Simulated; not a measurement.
**YRh: a line through a two-coordinate scan**

How does the energy of YRh (Pm-3m, No. 221; 2 atoms in the cell) vary with equal normal strain along x, y and z, at amplitude of mode 4 (146 cm⁻¹) = −0.215 Å?

Computed with an electronic-structure code (DFT PBEsol, scalar-relativistic, plane waves, PAW, unless a step's input says otherwise).

### Step 1. Starting point

It takes space group Pm-3m (No. 221, cubic). The conventional cell has a = 3.383 Å, b = 3.383 Å, c = 3.383 Å, α = 90.00°, β = 90.00°, γ = 90.00°. Around Y (site symmetry m-3m) lie 8 Rh at 2.93 Å. Rh (site symmetry m-3m) is surrounded by 8 Y at 2.93 Å.

As a file:

```cif
data_structure
_symmetry_space_group_name_H-M 'Pm-3m'
_symmetry_Int_Tables_number 221
_cell_length_a 3.3834
_cell_length_b 3.3834
_cell_length_c 3.3834
_cell_angle_alpha 90.000
_cell_angle_beta 90.000
_cell_angle_gamma 90.000
_cell_volume 38.73
loop_
_atom_site_label
_atom_site_type_symbol
_atom_site_symmetry_multiplicity
_atom_site_Wyckoff_symbol
_atom_site_fract_x
_atom_site_fract_y
_atom_site_fract_z
_atom_site_occupancy
Y1 Y 1 b 0.50000 0.50000 0.50000 1
Rh1 Rh 1 a 0.00000 0.00000 0.00000 1
```

It is the result of an earlier relaxation at this level (volume 19.37 Å³/atom; gap on the mesh: none (metal)).

### Step 2. What is varied

The energy is mapped over a normal mode and a strain (zone-centre modes of the cell shown) (x along [1 0 0], y along [0 1 0], z along [0 0 1] of the conventional cell).

- amplitude of mode 4 (146 cm⁻¹), largest displacement in the unstrained cell: 7 values from −0.215 to 0.215 Å
- equal normal strain along x, y and z: 7 values from −2.50 to 2.50 %

Nothing else is relaxed (the pattern is fixed in fractional coordinates). Energies count from the relaxed high-symmetry cell. Points are written as (first, second).

The modes come from a phonon run on the reference cell, made beforehand.

The patterns, per unit of each coordinate (Å):

```
atom      x1     y1     z1
  Y1   1.000  0.000  0.000
 Rh2  -0.864  0.000  0.000
```

### Step 3. The run at (−0.215 Å, −2.50 %)

input.yaml reads:

```yaml
crystal:
  lattice:
    - [3.2988112171, 0.0, 0.0]
    - [0.0, 3.2988112171, 0.0]
    - [0.0, 0.0, 3.2988112171]
  atoms:
    - { symbol: "Y", position: [0.4364543812, 0.5, 0.5] }
    - { symbol: Rh, position: [0.0549006304, 0.0, 0.0] }
basis:
  ecutwfc: 420
kpoints:
  mp_grid: { grid: [14, 14, 14] }
hamiltonian:
  xc: pbesol
scf:
  occupations: { method: gaussian, width: 0.15 }
output:
  forces: true
  stress: true
  eigenvalues: true
  write_density: true
  write_potential: true
  elf: true
  volumetric_format: npy
```

On the command line:

```console
> dft run input.yaml --threads 1 --pin off --max-ram 2048MiB --backend cpu --events-out ev --progress --plain --runs-dir out
```

The program printed, cut to the lines that bear on the results:

```text
Warning: RAYON_NUM_THREADS=1 ignored (pool sized by the plan → 1); use --threads N
[...]
Pseudopotentials: kind: paw
Pseudopotential: Y, paw, valence charge 11, recommended cutoff 420 eV (normal), Y.paw
Pseudopotential: Rh, paw, valence charge 17, recommended cutoff 420 eV (normal), Rh.paw
Functional definition: PBEsol
[...]
Crystal: 2 atoms, lattice volume = 35.898 Å³
Basis set: ecut = 420 eV, 739 PW (Γ), exchange–correlation on 48×48×48 points (8 copies of the dense FFT grid, shifted against one another)
Bands: 18, of which v1, the nominal top of the filled ones, is band 14 counted from 1 (13 counted from 0)
Symmetry: 8 space group operations
Space group: P4mm (ITA 99), of the structure as read, at distance tolerance 3.3e-5 Å
k-points: 288 of 2744 (time reversal used)
[...]
SCF iter   1: F=—  HF=-10134.959660 eV  |F-HF|=—  |Δ(HF+E_count)|=         —  Δρ=1.02e-2  dr2=4.95e-2  ethr=1.77e-3  ⟨swp⟩=4.1  Hψ=21002  notcnv=0
[...]
SCF iter   6: F=-10134.953857 eV  HF=-10134.953857 eV  |F-HF|=1.19e-8  |Δ(HF+E_count)|=   3.89e-8  Δρ=1.05e-5  dr2=2.94e-8  ethr=3.57e-10  ⟨swp⟩=8.9  Hψ=35352  notcnv=0
[...]
SCF converged after 6 iterations
Free energy (F): -10134.953857 eV
[...]
E sigma→0 (E₀):  -10134.947943 eV
Entropy (-TS):   -0.011829 eV (-5.914 meV/atom)
Fermi energy:    17.365126 eV
[...]
--- Forces (eV/Å), atoms counted from 1 ---
  atom   1  Y      1.95119792     0.00000000     0.00000000
  atom   2  Rh    -1.95137267     0.00000000     0.00000000
[...]
--- Stress (GPa, compression-positive) ---
       10.121050       0.000000       0.000000
       -0.000000      18.598677       0.000000
        0.000000       0.000000      18.598677
  P = ⅓ Tr σ = 15.7728 GPa (157.728 kbar)
--- Band table (eV; the first three rows and the last of 288) ---
  k-point 0: bands = ["-60.7587", "-28.7387", "-28.7387", "-28.6861", "-24.3734", "-4.2427", "-4.2096", "-4.2096", "11.3016", "12.5617", "13.1937", "15.0853", "15.6033", "15.6033", "18.7161", "20.1034", "23.3303", "23.3303"]
[...]
```

Wall time 20 s (1 thread of Intel Xeon Platinum 8175M at 2.50GHz (Skylake/Cascade Lake), shared host); peak memory 0.52 GiB.

Density in a lattice plane of the grid's cell (edges 3.30 and 3.30 Å, at 0.000 of the third edge), which holds Rh.

Ten even steps from '0' (0.11 e/Å³) to '9' (14.77 e/Å³):
```
898764210000000000001346
666643100000000000001235
444432100000000000000123
222211000000000000000011
111000000000000000000000
000000000000000000000000
000000000000000000000000
000000000000000000000000
000000000000000000000000
000000000000000000000000
000000000000000000000000
000000000000000000000000
000000000000000000000000
000000000000000000000000
111000000000000000000000
222211000000000000000011
444432100000000000000123
666643100000000000001235
898764210000000000001346
999864210000000000001357
```
Columns run along the first of these edges and rows up along the second, over one cell in 24 and 20 even steps from the bottom left corner. Atoms in the plane (fractional): Rh at (0.05, 0.00).

ELF in the same plane.

Ten even steps from ' ' (0.11) to '@' (0.78):
```
@@@@@@@@@@%%**==::....::--====--::..::--++##%%@@
@@@@@@@@%%##**==::::::::--====--::..::--++##%%@@
%%%%%%%%##**++--::::::----====--::::::::==++##%%
********++++==--::::------==----::::::::--==++**
========------------------------::::::::::::----
::::::::::::------------::::::::::::::::......::
....::::::----------::::........::::::::::::....
::::::----------::::....      ....::::::::::::::
--------==------::..            ....::::--------
----======------::..            ....::----------
--------==------::..            ....::::--------
::::::----------::::....      ....::::::::::::::
....::::::----------::::........::::::::::::....
::::::::::::------------::::::::::::::::......::
========------------------------::::::::::::----
********++++==--::::------==----::::::::--==++**
%%%%%%%%##**++--::::::----====--::::::::==++##%%
@@@@@@@@%%##**==::::::::--====--::..::--++##%%@@
@@@@@@@@@@%%**==::....::--====--::..::--++##%%@@
@@@@@@@@@@%%##==::....::--====--::..::--++##%%@@
```
Columns run along the first of these edges and rows up along the second, over one cell in 24 and 20 even steps from the bottom left corner. Atoms in the plane (fractional): Rh at (0.05, 0.00).

Both are smooth fields of the valence electrons: close to the nuclei they are not physical.

That is 476 meV from the zero.

### Step 4. Point (−0.215 Å, −1.67 %)

input.yaml reads:

```yaml
crystal:
  lattice:
    - [3.3268934049, 0.0, 0.0]
    - [0.0, 3.3268934049, 0.0]
    - [0.0, 0.0, 3.3268934049]
  atoms:
    - { symbol: "Y", position: [0.4364543812, 0.5, 0.5] }
    - { symbol: Rh, position: [0.0549006304, 0.0, 0.0] }
basis:
  ecutwfc: 420
kpoints:
  mp_grid: { grid: [14, 14, 14] }
hamiltonian:
  xc: pbesol
scf:
  occupations: { method: gaussian, width: 0.15 }
output:
  forces: true
  stress: true
  eigenvalues: true
```

On the command line:

```console
> dft run input.yaml --threads 1 --pin off --max-ram 2048MiB --backend cpu --events-out ev --progress --plain --runs-dir out
```

The program printed, cut to the lines that bear on the results:

```text
[...]
SCF converged after 6 iterations
Free energy (F): -10135.032417 eV
[...]
E sigma→0 (E₀):  -10135.026332 eV
Entropy (-TS):   -0.012169 eV (-6.085 meV/atom)
Fermi energy:    16.838280 eV
[...]
--- Forces (eV/Å), atoms counted from 1 ---
  atom   1  Y      1.79912930    -0.00000000     0.00000000
  atom   2  Rh    -1.79927259     0.00000000     0.00000000
[...]
--- Stress (GPa, compression-positive) ---
        6.569643       0.000000       0.000000
        0.000000      14.028594       0.000000
        0.000000       0.000000      14.028594
  P = ⅓ Tr σ = 11.5423 GPa (115.423 kbar)
--- Band table (eV; the first three rows and the last of 288) ---
  k-point 0: bands = ["-61.2227", "-29.1977", "-29.1977", "-29.1480", "-24.9274", "-4.8081", "-4.7727", "-4.7727", "10.8483", "12.2194", "12.8253", "14.6481", "15.1452", "15.1452", "18.1967", "19.5466", "22.6994", "22.6994"]
[...]
```

Run time: 17 s. Hardware: 1 thread of Intel Xeon Platinum 8175M at 2.50GHz (Skylake/Cascade Lake), shared host; peak memory 0.53 GiB.

Energy on the map's scale: 397 meV.

### Step 5. The run at (−0.215 Å, −0.83 %)

input.yaml: that of step 4 with these lines changed.

```diff
@@ -2,5 +2,5 @@
   lattice:
-    - [3.3268934049, 0.0, 0.0]
-    - [0.0, 3.3268934049, 0.0]
-    - [0.0, 0.0, 3.3268934049]
+    - [3.3553139323, 0.0, 0.0]
+    - [0.0, 3.3553139323, 0.0]
+    - [0.0, 0.0, 3.3553139323]
   atoms:
```

On the command line:

```console
> dft run input.yaml --threads 1 --pin off --max-ram 2048MiB --backend cpu --events-out ev --progress --plain --runs-dir out
```

The program printed, cut to the lines that bear on the results:

```text
Warning: RAYON_NUM_THREADS=1 ignored (pool sized by the plan → 1); use --threads N
[...]
Pseudopotentials: kind: paw
Pseudopotential: Y, paw, valence charge 11, recommended cutoff 420 eV (normal), Y.paw
Pseudopotential: Rh, paw, valence charge 17, recommended cutoff 420 eV (normal), Rh.paw
Functional definition: PBEsol
[...]
Crystal: 2 atoms, lattice volume = 37.775 Å³
Basis set: ecut = 420 eV, 739 PW (Γ), exchange–correlation on 48×48×48 points (8 copies of the dense FFT grid, shifted against one another)
Bands: 18, of which v1, the nominal top of the filled ones, is band 14 counted from 1 (13 counted from 0)
Symmetry: 8 space group operations
Space group: P4mm (ITA 99), of the structure as read, at distance tolerance 3.4e-5 Å
k-points: 288 of 2744 (time reversal used)
[...]
SCF iter   1: F=—  HF=-10135.095932 eV  |F-HF|=—  |Δ(HF+E_count)|=         —  Δρ=1.06e-2  dr2=5.93e-2  ethr=1.77e-3  ⟨swp⟩=4.1  Hψ=20991  notcnv=0
[...]
SCF iter   6: F=-10135.089340 eV  HF=-10135.089340 eV  |F-HF|=1.46e-9  |Δ(HF+E_count)|=   1.19e-7  Δρ=1.06e-5  dr2=2.28e-8  ethr=3.57e-10  ⟨swp⟩=5.1  Hψ=23211  notcnv=0
[...]
SCF converged after 6 iterations
Free energy (F): -10135.089340 eV
[...]
E sigma→0 (E₀):  -10135.083083 eV
Entropy (-TS):   -0.012514 eV (-6.257 meV/atom)
Fermi energy:    16.323403 eV
[...]
--- Forces (eV/Å), atoms counted from 1 ---
  atom   1  Y      1.65186259    -0.00000000     0.00000000
  atom   2  Rh    -1.65199835     0.00000000     0.00000000
[...]
--- Stress (GPa, compression-positive) ---
        3.366105       0.000000       0.000000
        0.000000       9.873280       0.000000
        0.000000       0.000000       9.873280
  P = ⅓ Tr σ = 7.7042 GPa (77.042 kbar)
--- Band table (eV; the first three rows and the last of 288) ---
  k-point 0: bands = ["-61.6768", "-29.6471", "-29.6471", "-29.6001", "-25.4755", "-5.3660", "-5.3283", "-5.3283", "10.4085", "11.8830", "12.4639", "14.2197", "14.6967", "14.6967", "17.6871", "19.0000", "22.0788", "22.0788"]
[...]
```

Wall time 16 s (1 thread of Intel Xeon Platinum 8175M at 2.50GHz (Skylake/Cascade Lake), shared host); peak memory 0.53 GiB.

That is 340 meV from the zero.

[end of part 1 of 2]
